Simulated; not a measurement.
# AlAsH2 (triplet): PBE, r2SCAN, PBE0, B3LYP, wB97M-V, B2PLYP over vertical spin and charge gaps, cc-pVTZ, part 2 of 3

Gaussian basis; cc-pVTZ, all electrons in the functionals, frozen cores in the correlation of double hybrids and RPA. The steps go on from the part before.

### 15 PBE0, charge 1, doublet

Input file in.yaml:

```yaml
crystal:
  periodic: [false, false, false]
  atoms:
    - {symbol: Al, position_ang: [0.036540, 0.000000, 1.832106]}
    - {symbol: As, position_ang: [-0.039784, 0.000000, -0.636952]}
    - {symbol: H, position_ang: [0.989539, 1.103858, -0.849067]}
    - {symbol: H, position_ang: [0.989541, -1.103856, -0.849067]}
basis:
  gaussian: {orbitals: cc-pVTZ}
total_charge: 1
magnetization: {spin_polarized: true, initial_magnetization: 1}
hamiltonian: {xc: {name: PBE0}}
output: {orbitals: {seedname: orbitals}}
```

The run is started by

```sh
$ dft run in.yaml --threads 2 --pin off --events-out ev --progress --plain --max-ram 24576MiB --backend cuda --devices 0, --max-vram 18GiB
```

Output, shortened:

```text
Functional definition: PBE0
  name "PBE0"
  cite "Adamo & Barone, J. Chem. Phys. 110, 6158 (1999) doi:10.1063/1.478522"
  cite "Perdew, Burke & Ernzerhof, Phys. Rev. Lett. 77, 3865 (1996) doi:10.1103/PhysRevLett.77.3865"
  parent pbe
[...]
829 factors; their error is unknown
[...]
mean field -67453.40684948 eV, -2478.8669801569 hartree, gradient 1.9e-5 eV, S^2 0.765369; 0 other end points of the search recorded, 0 dependent functions left out
reference -67453.40687771 eV, -2478.8669811943 hartree; 24, 23 occupied and 81, 82 virtual orbitals, 829 factors
Total energy: -67453.40687771 eV, -2478.8669811943 hartree
```

Run time: 7 s. Hardware: 1 × H100 (card shared with other runs) with 2 threads of AMD EPYC 7R13, shared host; peak host memory 0.78 GiB.

From the report: ⟨S²⟩ of the determinant 0.765 (pure doublet: 0.75).

From charge 0, triplet: +138.8 kcal/mol.

### 16 PBE0, charge 1, quartet

in.yaml, as its differences from that of step 15:

```diff
@@ -10,4 +10,4 @@
 total_charge: 1
-magnetization: {spin_polarized: true, initial_magnetization: 1}
+magnetization: {spin_polarized: true, initial_magnetization: 3}
 hamiltonian: {xc: {name: PBE0}}
-output: {orbitals: {seedname: orbitals}}
+output: {forces: true, orbitals: {seedname: orbitals}}
```

Same command.

Output, shortened:

```text
Functional definition: PBE0
  name "PBE0"
  cite "Adamo & Barone, J. Chem. Phys. 110, 6158 (1999) doi:10.1063/1.478522"
  cite "Perdew, Burke & Ernzerhof, Phys. Rev. Lett. 77, 3865 (1996) doi:10.1103/PhysRevLett.77.3865"
  parent pbe
[...]
829 factors; their error is unknown
[...]
mean field -67449.68002760 eV, -2478.7300219790 hartree, gradient 7.6e-6 eV, S^2 3.754321; 1 other end points of the search recorded, 0 dependent functions left out
[...]
Total energy: -67449.68005808 eV, -2478.7300230993 hartree
Atom 0 at     0.036540     0.000000     1.832106 Å, force    -0.677974    -0.000001     0.556747 eV/Å
Atom 1 at    -0.039784     0.000000    -0.636952 Å, force     1.795293     0.000002     0.880557 eV/Å
Atom 2 at     0.989539     1.103858    -0.849067 Å, force    -0.558660     0.234438    -0.718652 eV/Å
Atom 3 at     0.989541    -1.103856    -0.849067 Å, force    -0.558659    -0.234439    -0.718652 eV/Å
Dipole moment:     0.099178     0.000000     0.377623 e Å
```

Wall time 2.6 s (1 × H100 (card shared with other runs) with 2 threads of AMD EPYC 7R13, shared host); peak host memory 0.79 GiB.

From the report: ⟨S²⟩ of the determinant 3.754 (pure quartet: 3.75).

From charge 0, triplet: +224.8 kcal/mol.

### 17 B3LYP, charge 0, triplet

in.yaml, as its differences from that of step 16:

```diff
@@ -9,5 +9,3 @@
   gaussian: {orbitals: cc-pVTZ}
-total_charge: 1
-magnetization: {spin_polarized: true, initial_magnetization: 3}
-hamiltonian: {xc: {name: PBE0}}
-output: {forces: true, orbitals: {seedname: orbitals}}
+magnetization: {spin_polarized: true, initial_magnetization: 2}
+hamiltonian: {xc: {name: B3LYP}}
```

Launched as before.

Output, shortened:

```text
Functional definition: B3LYP
  name "B3LYP"
  cite "Stephens, Devlin, Chabalowski & Frisch, J. Phys. Chem. 98, 11623 (1994) doi:10.1021/j100096a001"
  cite "Becke, Phys. Rev. A 38, 3098 (1988) doi:10.1103/PhysRevA.38.3098"
  cite "Lee, Yang & Parr, Phys. Rev. B 37, 785 (1988) doi:10.1103/PhysRevB.37.785"
  cite "Vosko, Wilk & Nusair, Can. J. Phys. 58, 1200 (1980) doi:10.1139/p80-159"
[...]
813 factors; their error is unknown
[...]
mean field -67471.65423914 eV, -2479.5375593585 hartree, gradient 2.2e-6 eV, S^2 2.005412; 4 other end points of the search recorded, 0 dependent functions left out
reference -67471.65445089 eV, -2479.5375671403 hartree; 25, 23 occupied and 80, 82 virtual orbitals, 813 factors
Total energy: -67471.65445089 eV, -2479.5375671403 hartree
```

Run time: 3.9 s. Hardware: 1 × H100 (card shared with other runs) with 2 threads of AMD EPYC 7R13, shared host; peak host memory 0.78 GiB.

From the report: ⟨S²⟩ of the determinant 2.005 (pure triplet: 2.00).

### 18 B3LYP, charge 0, singlet

in.yaml, as its differences from that of step 17:

```diff
@@ -9,3 +9,3 @@
   gaussian: {orbitals: cc-pVTZ}
-magnetization: {spin_polarized: true, initial_magnetization: 2}
+magnetization: {spin_polarized: true, initial_magnetization: 0}
 hamiltonian: {xc: {name: B3LYP}}
```

The run is started by

```sh
$ dft run in.yaml --threads 1 --pin off --events-out ev --progress --plain --max-ram 4096MiB --backend cpu
```

Output, shortened:

```text
Functional definition: B3LYP
  name "B3LYP"
  cite "Stephens, Devlin, Chabalowski & Frisch, J. Phys. Chem. 98, 11623 (1994) doi:10.1021/j100096a001"
  cite "Becke, Phys. Rev. A 38, 3098 (1988) doi:10.1103/PhysRevA.38.3098"
  cite "Lee, Yang & Parr, Phys. Rev. B 37, 785 (1988) doi:10.1103/PhysRevB.37.785"
  cite "Vosko, Wilk & Nusair, Can. J. Phys. 58, 1200 (1980) doi:10.1139/p80-159"
[...]
813 factors; their error is unknown
[...]
mean field -67473.31045589 eV, -2479.5984242016 hartree, gradient 2.9e-5 eV, S^2 0.000000; 2 other end points of the search recorded, 0 dependent functions left out
reference -67473.31066056 eV, -2479.5984317228 hartree; 24, 24 occupied and 81, 81 virtual orbitals, 813 factors
Total energy: -67473.31066056 eV, -2479.5984317228 hartree
```

It took 3.3 s on 1 thread of AMD EPYC 7R13, shared host; peak memory 0.26 GiB.

From the report: ⟨S²⟩ of the determinant 0.000 (pure singlet: 0.00).

From charge 0, triplet: -38.2 kcal/mol.

### 19 B3LYP, charge 0, quintet

in.yaml, as its differences from that of step 18:

```diff
@@ -9,3 +9,3 @@
   gaussian: {orbitals: cc-pVTZ}
-magnetization: {spin_polarized: true, initial_magnetization: 0}
+magnetization: {spin_polarized: true, initial_magnetization: 4}
 hamiltonian: {xc: {name: B3LYP}}
```

The run is started by

```sh
$ dft run in.yaml --threads 2 --pin off --events-out ev --progress --plain --max-ram 24576MiB --backend cuda --devices 0, --max-vram 18GiB
```

Output, shortened:

```text
Functional definition: B3LYP
  name "B3LYP"
  cite "Stephens, Devlin, Chabalowski & Frisch, J. Phys. Chem. 98, 11623 (1994) doi:10.1021/j100096a001"
  cite "Becke, Phys. Rev. A 38, 3098 (1988) doi:10.1103/PhysRevA.38.3098"
  cite "Lee, Yang & Parr, Phys. Rev. B 37, 785 (1988) doi:10.1103/PhysRevB.37.785"
  cite "Vosko, Wilk & Nusair, Can. J. Phys. 58, 1200 (1980) doi:10.1139/p80-159"
[...]
813 factors; their error is unknown
[...]
mean field -67467.49829334 eV, -2479.3848311674 hartree, gradient 6.9e-5 eV, S^2 6.002499; 0 other end points of the search recorded, 0 dependent functions left out
reference -67467.49850521 eV, -2479.3848389534 hartree; 26, 22 occupied and 79, 83 virtual orbitals, 813 factors
Total energy: -67467.49850521 eV, -2479.3848389534 hartree
```

Wall time 2.3 s (1 × H100 (card shared with other runs) with 2 threads of AMD EPYC 7R13, shared host); peak host memory 0.78 GiB.

From the report: ⟨S²⟩ of the determinant 6.002 (pure quintet: 6.00).

From charge 0, triplet: +95.8 kcal/mol.

### 20 B3LYP, charge 1, doublet

in.yaml, as its differences from that of step 19:

```diff
@@ -9,3 +9,4 @@
   gaussian: {orbitals: cc-pVTZ}
-magnetization: {spin_polarized: true, initial_magnetization: 4}
+total_charge: 1
+magnetization: {spin_polarized: true, initial_magnetization: 1}
 hamiltonian: {xc: {name: B3LYP}}
```

The command is unchanged.

Output, shortened:

```text
Functional definition: B3LYP
  name "B3LYP"
  cite "Stephens, Devlin, Chabalowski & Frisch, J. Phys. Chem. 98, 11623 (1994) doi:10.1021/j100096a001"
  cite "Becke, Phys. Rev. A 38, 3098 (1988) doi:10.1103/PhysRevA.38.3098"
  cite "Lee, Yang & Parr, Phys. Rev. B 37, 785 (1988) doi:10.1103/PhysRevB.37.785"
  cite "Vosko, Wilk & Nusair, Can. J. Phys. 58, 1200 (1980) doi:10.1139/p80-159"
[...]
813 factors; their error is unknown
[...]
mean field -67465.76666322 eV, -2479.3211949343 hartree, gradient 5.8e-5 eV, S^2 0.759709; 0 other end points of the search recorded, 0 dependent functions left out
reference -67465.76687846 eV, -2479.3212028443 hartree; 24, 23 occupied and 81, 82 virtual orbitals, 813 factors
Total energy: -67465.76687846 eV, -2479.3212028443 hartree
```

Wall time 7.5 s (1 × H100 (card shared with other runs) with 2 threads of AMD EPYC 7R13, shared host); peak host memory 0.78 GiB.

From the report: ⟨S²⟩ of the determinant 0.760 (pure doublet: 0.75).

From charge 0, triplet: +135.8 kcal/mol.

### 21 B3LYP, charge 1, quartet

in.yaml, as its differences from that of step 20:

```diff
@@ -10,3 +10,3 @@
 total_charge: 1
-magnetization: {spin_polarized: true, initial_magnetization: 1}
+magnetization: {spin_polarized: true, initial_magnetization: 3}
 hamiltonian: {xc: {name: B3LYP}}
```

The command is unchanged.

Output, shortened:

```text
Functional definition: B3LYP
  name "B3LYP"
  cite "Stephens, Devlin, Chabalowski & Frisch, J. Phys. Chem. 98, 11623 (1994) doi:10.1021/j100096a001"
  cite "Becke, Phys. Rev. A 38, 3098 (1988) doi:10.1103/PhysRevA.38.3098"
  cite "Lee, Yang & Parr, Phys. Rev. B 37, 785 (1988) doi:10.1103/PhysRevB.37.785"
  cite "Vosko, Wilk & Nusair, Can. J. Phys. 58, 1200 (1980) doi:10.1139/p80-159"
[...]
813 factors; their error is unknown
[...]
mean field -67461.76790203 eV, -2479.1742431709 hartree, gradient 9.5e-6 eV, S^2 3.753107; 4 other end points of the search recorded, 0 dependent functions left out
reference -67461.76812225 eV, -2479.1742512638 hartree; 25, 22 occupied and 80, 83 virtual orbitals, 813 factors
Total energy: -67461.76812225 eV, -2479.1742512638 hartree
```

Run time: 2.6 s. Hardware: 1 × H100 (card shared with other runs) with 2 threads of AMD EPYC 7R13, shared host; peak host memory 0.79 GiB.

From the report: ⟨S²⟩ of the determinant 3.753 (pure quartet: 3.75).

From charge 0, triplet: +228.0 kcal/mol.

### 22 wB97M-V, charge 0, triplet

in.yaml, as its differences from that of step 21:

```diff
@@ -9,4 +9,4 @@
   gaussian: {orbitals: cc-pVTZ}
-total_charge: 1
-magnetization: {spin_polarized: true, initial_magnetization: 3}
-hamiltonian: {xc: {name: B3LYP}}
+magnetization: {spin_polarized: true, initial_magnetization: 2}
+hamiltonian: {xc: {name: wB97M-V}}
+output: {orbitals: {seedname: orbitals}}
```

Launched as before.

Output, shortened:

```text
Functional definition: wB97M-V
  name "wB97M-V"
  cite "Mardirossian & Head-Gordon, J. Chem. Phys. 144, 214110 (2016) doi:10.1063/1.4952647"
  cite "Becke, J. Chem. Phys. 107, 8554 (1997) doi:10.1063/1.475007"
  cite "Vydrov & Van Voorhis, J. Chem. Phys. 133, 244103 (2010) doi:10.1063/1.3521275"
  # Of w^i u^j: cxij and so on, Table III.
[...]
  gx(w, u) = 1 - cx + cx01*u + cx10*w
[...]
      + integral(e_c_pw_mod_opposite_spin*gos(b97_w_opposite, b97_u_opposite)) + vv10(b, c)
785 factors; their error is unknown
168 factors; integrals over basis functions are off by at most 5.7e-5 eV
[...]
mean field -67465.64805346 eV, -2479.3168361059 hartree, gradient 1.1e-5 eV, S^2 2.007638; 1 other end points of the search recorded, 0 dependent functions left out
reference -67465.64809061 eV, -2479.3168374712 hartree; 25, 23 occupied and 80, 82 virtual orbitals, 785 factors
Total energy: -67465.64809061 eV, -2479.3168374712 hartree
```

It took 4.4 s on 1 × H100 (card shared with other runs) with 2 threads of AMD EPYC 7R13, shared host; peak host memory 0.89 GiB.

From the report: ⟨S²⟩ of the determinant 2.008 (pure triplet: 2.00).

### 23 wB97M-V, charge 0, singlet

in.yaml, as its differences from that of step 22:

```diff
@@ -9,4 +9,4 @@
   gaussian: {orbitals: cc-pVTZ}
-magnetization: {spin_polarized: true, initial_magnetization: 2}
+magnetization: {spin_polarized: true, initial_magnetization: 0}
 hamiltonian: {xc: {name: wB97M-V}}
-output: {orbitals: {seedname: orbitals}}
+output: {forces: true, orbitals: {seedname: orbitals}}
```

The run is started by

```sh
$ dft run in.yaml --threads 1 --pin off --events-out ev --progress --plain --max-ram 4096MiB --backend cpu
```

Output, shortened:

```text
Functional definition: wB97M-V
  name "wB97M-V"
  cite "Mardirossian & Head-Gordon, J. Chem. Phys. 144, 214110 (2016) doi:10.1063/1.4952647"
  cite "Becke, J. Chem. Phys. 107, 8554 (1997) doi:10.1063/1.475007"
  cite "Vydrov & Van Voorhis, J. Chem. Phys. 133, 244103 (2010) doi:10.1063/1.3521275"
  # Of w^i u^j: cxij and so on, Table III.
[...]
  gx(w, u) = 1 - cx + cx01*u + cx10*w
[...]
Total energy: -67467.53822563 eV, -2479.3862986519 hartree
Atom 0 at     0.036540     0.000000     1.832106 Å, force     0.124394     0.000000     0.432155 eV/Å
Atom 1 at    -0.039784     0.000000    -0.636952 Å, force     0.077533     0.000000    -0.740117 eV/Å
Atom 2 at     0.989539     1.103858    -0.849067 Å, force    -0.100963    -0.063695     0.153981 eV/Å
Atom 3 at     0.989541    -1.103856    -0.849067 Å, force    -0.100963     0.063695     0.153981 eV/Å
Dipole moment:     0.069001     0.000000     0.290878 e Å
```

Run time: 12 s. Hardware: 1 thread of AMD EPYC 7R13, shared host; peak memory 0.39 GiB.

From the report: ⟨S²⟩ of the determinant 0.000 (pure singlet: 0.00).

From charge 0, triplet: -43.6 kcal/mol.

### 24 wB97M-V, charge 0, quintet

in.yaml, as its differences from that of step 23:

```diff
@@ -9,3 +9,3 @@
   gaussian: {orbitals: cc-pVTZ}
-magnetization: {spin_polarized: true, initial_magnetization: 0}
+magnetization: {spin_polarized: true, initial_magnetization: 4}
 hamiltonian: {xc: {name: wB97M-V}}
```

The run is started by

```sh
$ dft run in.yaml --threads 2 --pin off --events-out ev --progress --plain --max-ram 24576MiB --backend cuda --devices 0, --max-vram 18GiB
```

Output:

```text
Functional definition: wB97M-V
  name "wB97M-V"
  cite "Mardirossian & Head-Gordon, J. Chem. Phys. 144, 214110 (2016) doi:10.1063/1.4952647"
  cite "Becke, J. Chem. Phys. 107, 8554 (1997) doi:10.1063/1.475007"
  cite "Vydrov & Van Voorhis, J. Chem. Phys. 133, 244103 (2010) doi:10.1063/1.3521275"
  # Of w^i u^j: cxij and so on, Table III.
  parameter omega = 0.3/bohr
  parameter cx = 0.15
  parameter cx01 = 1.007
  parameter cx10 = 0.259
  parameter css00 = 0.443
  parameter css04 = -1.437
  parameter css10 = -4.535
  parameter css20 = -3.390
  parameter css43 = 4.278
  parameter cos00 = 1.000
  parameter cos10 = 1.358
  parameter cos20 = 2.924
  parameter cos21 = -8.812
  parameter cos60 = -1.390
  parameter cos61 = 9.142
  parameter b = 6.0
  parameter c = 0.01
  gx(w, u) = 1 - cx + cx01*u + cx10*w
  gss(w, u) = css00 + css04*u^4 + css10*w + css20*w^2 + css43*w^4*u^3
  gos(w, u) = cos00 + cos10*w + (cos20 + cos21*u)*w^2 + (cos60 + cos61*u)*w^6
  exchange = spin_sum(e_x_unif_sr(omega)*gx(b97_w, b97_u_x)) + cx*exact_x_sr(omega) + exact_x_lr(omega)
  correlation = spin_sum(e_c_pw_mod_same_spin*gss(b97_w, b97_u_same))
      + integral(e_c_pw_mod_opposite_spin*gos(b97_w_opposite, b97_u_opposite)) + vv10(b, c)
785 factors; their error is unknown
168 factors; integrals over basis functions are off by at most 5.7e-5 eV
mean field evaluation 1: about -67459.8765 eV, gradient 1.0e1 eV
mean field evaluation 2: about -67460.5413 eV, gradient 7.0e0 eV
mean field evaluation 4: about -67460.9761 eV, gradient 1.3e0 eV
mean field evaluation 8: about -67461.2149 eV, gradient 1.4e-1 eV
mean field evaluation 16: about -67461.4763 eV, gradient 1.4e-3 eV
mean field -67461.47629649 eV, -2479.1635268652 hartree, gradient 4.0e-5 eV, S^2 6.001796; 0 other end points of the search recorded, 0 dependent functions left out
the calculation of the forces begins
reference -67461.47633296 eV, -2479.1635282054 hartree; 26, 22 occupied and 79, 83 virtual orbitals, 785 factors
Total energy: -67461.47633296 eV, -2479.1635282054 hartree
Atom 0 at     0.036540     0.000000     1.832106 Å, force    -0.736544    -0.000001     0.694812 eV/Å
Atom 1 at    -0.039784     0.000000    -0.636952 Å, force     1.383307     0.000001     0.990178 eV/Å
Atom 2 at     0.989539     1.103858    -0.849067 Å, force    -0.323382     0.019645    -0.842495 eV/Å
Atom 3 at     0.989541    -1.103856    -0.849067 Å, force    -0.323382    -0.019646    -0.842495 eV/Å
Dipole moment:     0.068785     0.000000    -0.721647 e Å
```

It took 8.5 s on 1 × H100 (card shared with other runs) with 2 threads of AMD EPYC 7R13, shared host; peak host memory 0.87 GiB.

From the report: ⟨S²⟩ of the determinant 6.002 (pure quintet: 6.00).

From charge 0, triplet: +96.2 kcal/mol.

### 25 wB97M-V, charge 1, doublet

in.yaml, as its differences from that of step 24:

```diff
@@ -9,4 +9,5 @@
   gaussian: {orbitals: cc-pVTZ}
-magnetization: {spin_polarized: true, initial_magnetization: 4}
+total_charge: 1
+magnetization: {spin_polarized: true, initial_magnetization: 1}
 hamiltonian: {xc: {name: wB97M-V}}
-output: {forces: true, orbitals: {seedname: orbitals}}
+output: {orbitals: {seedname: orbitals}}
```

The command is unchanged.

Output, shortened:

```text
Functional definition: wB97M-V
  name "wB97M-V"
  cite "Mardirossian & Head-Gordon, J. Chem. Phys. 144, 214110 (2016) doi:10.1063/1.4952647"
  cite "Becke, J. Chem. Phys. 107, 8554 (1997) doi:10.1063/1.475007"
  cite "Vydrov & Van Voorhis, J. Chem. Phys. 133, 244103 (2010) doi:10.1063/1.3521275"
  # Of w^i u^j: cxij and so on, Table III.
[...]
  gx(w, u) = 1 - cx + cx01*u + cx10*w
[...]
      + integral(e_c_pw_mod_opposite_spin*gos(b97_w_opposite, b97_u_opposite)) + vv10(b, c)
785 factors; their error is unknown
168 factors; integrals over basis functions are off by at most 5.7e-5 eV
[...]
mean field -67460.01161122 eV, -2479.1097006742 hartree, gradient 6.6e-5 eV, S^2 0.762498; 0 other end points of the search recorded, 0 dependent functions left out
reference -67460.01165222 eV, -2479.1097021808 hartree; 24, 23 occupied and 81, 82 virtual orbitals, 785 factors
Total energy: -67460.01165222 eV, -2479.1097021808 hartree
```

Run time: 4.1 s. Hardware: 1 × H100 (card shared with other runs) with 2 threads of AMD EPYC 7R13, shared host; peak host memory 0.86 GiB.

From the report: ⟨S²⟩ of the determinant 0.762 (pure doublet: 0.75).

From charge 0, triplet: +130.0 kcal/mol.

### 26 wB97M-V, charge 1, quartet

in.yaml, as its differences from that of step 25:

```diff
@@ -10,4 +10,4 @@
 total_charge: 1
-magnetization: {spin_polarized: true, initial_magnetization: 1}
+magnetization: {spin_polarized: true, initial_magnetization: 3}
 hamiltonian: {xc: {name: wB97M-V}}
-output: {orbitals: {seedname: orbitals}}
+output: {forces: true, orbitals: {seedname: orbitals}}
```

The command is unchanged.

Output:

```text
Functional definition: wB97M-V
  name "wB97M-V"
  cite "Mardirossian & Head-Gordon, J. Chem. Phys. 144, 214110 (2016) doi:10.1063/1.4952647"
  cite "Becke, J. Chem. Phys. 107, 8554 (1997) doi:10.1063/1.475007"
  cite "Vydrov & Van Voorhis, J. Chem. Phys. 133, 244103 (2010) doi:10.1063/1.3521275"
  # Of w^i u^j: cxij and so on, Table III.
  parameter omega = 0.3/bohr
  parameter cx = 0.15
  parameter cx01 = 1.007
  parameter cx10 = 0.259
  parameter css00 = 0.443
  parameter css04 = -1.437
  parameter css10 = -4.535
  parameter css20 = -3.390
  parameter css43 = 4.278
  parameter cos00 = 1.000
  parameter cos10 = 1.358
  parameter cos20 = 2.924
  parameter cos21 = -8.812
  parameter cos60 = -1.390
  parameter cos61 = 9.142
  parameter b = 6.0
  parameter c = 0.01
  gx(w, u) = 1 - cx + cx01*u + cx10*w
  gss(w, u) = css00 + css04*u^4 + css10*w + css20*w^2 + css43*w^4*u^3
  gos(w, u) = cos00 + cos10*w + (cos20 + cos21*u)*w^2 + (cos60 + cos61*u)*w^6
  exchange = spin_sum(e_x_unif_sr(omega)*gx(b97_w, b97_u_x)) + cx*exact_x_sr(omega) + exact_x_lr(omega)
  correlation = spin_sum(e_c_pw_mod_same_spin*gss(b97_w, b97_u_same))
      + integral(e_c_pw_mod_opposite_spin*gos(b97_w_opposite, b97_u_opposite)) + vv10(b, c)
785 factors; their error is unknown
168 factors; integrals over basis functions are off by at most 5.7e-5 eV
mean field evaluation 1: about -67453.0737 eV, gradient 1.3e1 eV
mean field evaluation 2: about -67454.6368 eV, gradient 9.9e0 eV
mean field evaluation 4: about -67455.4068 eV, gradient 1.3e0 eV
mean field evaluation 8: about -67455.6047 eV, gradient 1.4e-1 eV
mean field evaluation 16: about -67455.8667 eV, gradient 1.0e-3 eV
mean field evaluation 32: about -67455.7859 eV, gradient 1.4e0 eV
mean field -67455.86666953 eV, -2478.9573768765 hartree, gradient 3.5e-6 eV, S^2 3.753003; 1 other end points of the search recorded, 0 dependent functions left out
the calculation of the forces begins
reference -67455.86670896 eV, -2478.9573783255 hartree; 25, 22 occupied and 80, 83 virtual orbitals, 785 factors
Total energy: -67455.86670896 eV, -2478.9573783255 hartree
Atom 0 at     0.036540     0.000000     1.832106 Å, force    -0.682944    -0.000001     0.483030 eV/Å
Atom 1 at    -0.039784     0.000000    -0.636952 Å, force     2.011359     0.000002     0.917225 eV/Å
Atom 2 at     0.989539     1.103858    -0.849067 Å, force    -0.664208     0.155539    -0.700128 eV/Å
Atom 3 at     0.989541    -1.103856    -0.849067 Å, force    -0.664208    -0.155540    -0.700128 eV/Å
Dipole moment:     0.089777     0.000000     0.392563 e Å
```

It took 4.7 s on 1 × H100 (card shared with other runs) with 2 threads of AMD EPYC 7R13, shared host; peak host memory 0.89 GiB.

From the report: ⟨S²⟩ of the determinant 3.753 (pure quartet: 3.75).

From charge 0, triplet: +225.6 kcal/mol.

(Continued in part 3 of 3.)
